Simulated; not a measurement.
# K2Sm: from a guess to a relaxed structure, part 4 of 4

Aim: relax a trial structure of K2Sm and see where it ends.

DFT PBE, scalar-relativistic, plane waves, PAW; 4f electrons in the core of a trivalent norm-conserving potential. The steps go on from the part before.

## (5) A run with other settings

input.yaml

```yaml
crystal:
  lattice:
    - [9.1194121573, 0.0, 0.0]
    - [0.0, 9.1194121573, 0.0]
    - [0.0, 0.0, 9.1194121573]
  atoms:
    - { symbol: K, position: [0.25, 0.75, 0.25] }
    - { symbol: K, position: [0.75, 0.25, 0.25] }
    - { symbol: K, position: [0.25, 0.25, 0.75] }
    - { symbol: K, position: [0.75, 0.75, 0.75] }
    - { symbol: Sm, position: [0.0, 0.0, 0.0] }
    - { symbol: Sm, position: [0.5, 0.5, 0.5] }
basis:
  ecutwfc: 690
kpoints:
  mp_grid: { grid: [4, 4, 4] }
hamiltonian:
  xc: pbe
  pseudopotentials:
    kind: paw
    paw: { Sm: "pseudopotentials/pbe/nc/lanthanide_3plus/Sm.nc.paw" }
  hubbard: { sites: [{ species: Sm, l: f, u_eff: 1.0 }], double_counting: amf }
scf:
  occupations: { method: gaussian, width: 0.1 }
  convergence: { dr2_threshold: 1.0e-08 }
output:
  forces: true
  eigenvalues: true
  stress: true
```

On the command line:

```console
$ dft run input.yaml --threads 1 --pin off --max-ram 2560MiB --backend cpu --events-out ev --progress --plain --runs-dir out
```

Standard output:

```text
Error: inconsistent input (hamiltonian.hubbard.sites[].l, hamiltonian.hubbard.sites[].shell): hamiltonian.hubbard: the Sm pseudopotential carries no l=3 pseudo-atomic shell — pick an l its table provides
```

Wall time 0.06 s (1 thread of Arm Neoverse V1, shared host); peak memory 0.07 GiB.

## (6) Reading the log

The program refused the input before any cycle. The line that matters: «inconsistent input (hamiltonian.hubbard.sites[].l, hamiltonian.hubbard.sites[].shell): hamiltonian.hubbard: the Sm pseudopotential carries no l=3 pseudo-atomic shell — pick an l its table provides»

The suspect setting: hamiltonian.hubbard.sites is [{species: Sm, l: f, u_eff: 1.0}]. U was placed on a shell that is absent, full or empty, where it has nothing to correct.

Remedy: delete hamiltonian.hubbard.sites.

## (7) Relaxation repeated from the relaxed cell

input.yaml

```yaml
crystal:
  lattice:
    - [9.1194121573, 0.0, 0.0]
    - [0.0, 9.1194121573, 0.0]
    - [0.0, 0.0, 9.1194121573]
  atoms:
    - { symbol: K, position: [0.25, 0.75, 0.25] }
    - { symbol: K, position: [0.75, 0.25, 0.25] }
    - { symbol: K, position: [0.25, 0.25, 0.75] }
    - { symbol: K, position: [0.75, 0.75, 0.75] }
    - { symbol: Sm, position: [0.0, 0.0, 0.0] }
    - { symbol: Sm, position: [0.5, 0.5, 0.5] }
basis:
  ecutwfc: 690
kpoints:
  mp_grid: { grid: [4, 4, 4] }
hamiltonian:
  xc: pbe
  pseudopotentials:
    kind: paw
    paw: { Sm: "pseudopotentials/pbe/nc/lanthanide_3plus/Sm.nc.paw" }
scf:
  occupations: { method: gaussian, width: 0.1 }
output:
  forces: true
  stress: true
  eigenvalues: true
relax:
  adjacent_minimum: "off"
  f_tol: 0.01
  max_steps: 80
  cell: { stress_tol: 0.05 }
```

On the command line:

```console
$ dft run input.yaml --threads 1 --pin off --max-ram 2560MiB --backend cpu --events-out ev --progress --plain --runs-dir out
```

Standard output (excerpt; [...] marks lines left out):

```text
Warning: RAYON_NUM_THREADS=1 ignored (pool sized by the plan → 1); use --threads N
Sm: read from a norm-conserving record beside PAW files; such a site has no one-centre terms, and under a hybrid no exact exchange with its core (scaled_semilocal), whatever hamiltonian.pseudopotentials.frozen_core_exchange says
[...]
[... 2 set-up lines as earlier in the session ...]
[...]
  cell:  # Å, volume = 758.4039 Å³
    - [9.1194121573, 0.0, 0.0]
    - [0.0, 9.1194121573, 0.0]
    - [0.0, 0.0, 9.1194121573]
  atoms:
    - { symbol: K, position: [0.25, 0.7500000000000001, 0.25] }
    - { symbol: K, position: [0.7500000000000001, 0.25, 0.25] }
    - { symbol: K, position: [0.25, 0.25, 0.7500000000000001] }
    - { symbol: K, position: [0.7500000000000001, 0.7500000000000001, 0.7500000000000001] }
    - { symbol: Sm, position: [0.0, 0.0, 0.0] }
    - { symbol: Sm, position: [0.5, 0.5, 0.5] }
```

It took 2.1 min on 1 thread of Arm Neoverse V1, shared host; peak memory 1.3 GiB.

Relaxation path:

| step | energy from step 1 (eV/cell) | largest force component (eV/Å) | pressure (GPa) | volume (Å³) |
| --- | --- | --- | --- | --- |
| 1 | 0.0000 | 0.0000 | 0.01 | 758.40 |
| 2 | 0.0000 | 0.0000 | 0.01 | 758.40 |

Step 1 is the start. Step 2 repeats the geometry before it on a plane-wave basis chosen anew for that cell, so its energy need not be comparable with the rows above.

|  | before | after | change |
| --- | --- | --- | --- |
| a (Å) | 9.119 | 9.119 | 0.0 % |
| b (Å) | 9.119 | 9.119 | 0.0 % |
| c (Å) | 9.119 | 9.119 | 0.0 % |
| volume (Å³/atom) | 126.40 | 126.40 | 0.0 % |
| shortest distance (Å) | 3.949 | 3.949 | 0.0 % |
| space group (0.01 Å) | Pn-3m | Pn-3m | same |

Forces and stress were held to the start's 48 operations: a distortion of lower symmetry was not tested.

## (8) Summary of results

The summary covers parts 1 to 4. Changes of volume or cell count from the first structure of part 1.

| quantity | value |
| --- | --- |
| symmetry at the end (tolerance 0.05 Å) | space group Pn-3m (No. 224) |
| conventional cell | a = 9.119 Å, b = 9.119 Å, c = 9.119 Å, α = 90.00°, β = 90.00°, γ = 90.00° |
| volume | 126.40 Å³/atom |
| energy over the elements | +1.41 eV/atom |
| gap on the mesh | none (metal) |

In words: The space group Pn-3m (No. 224) is kept, and the volume per atom grows by 263.5 % from the first guess. The formation energy is positive, so the separate elements lie lower. No finished test with a distortion of lower symmetry is shown, so the end may be a saddle point. The runs treat Sm without spin-orbit coupling. The lanthanide's 4f electrons sit in the core of its potential, so it is trivalent by construction and shows no f bands or moments.
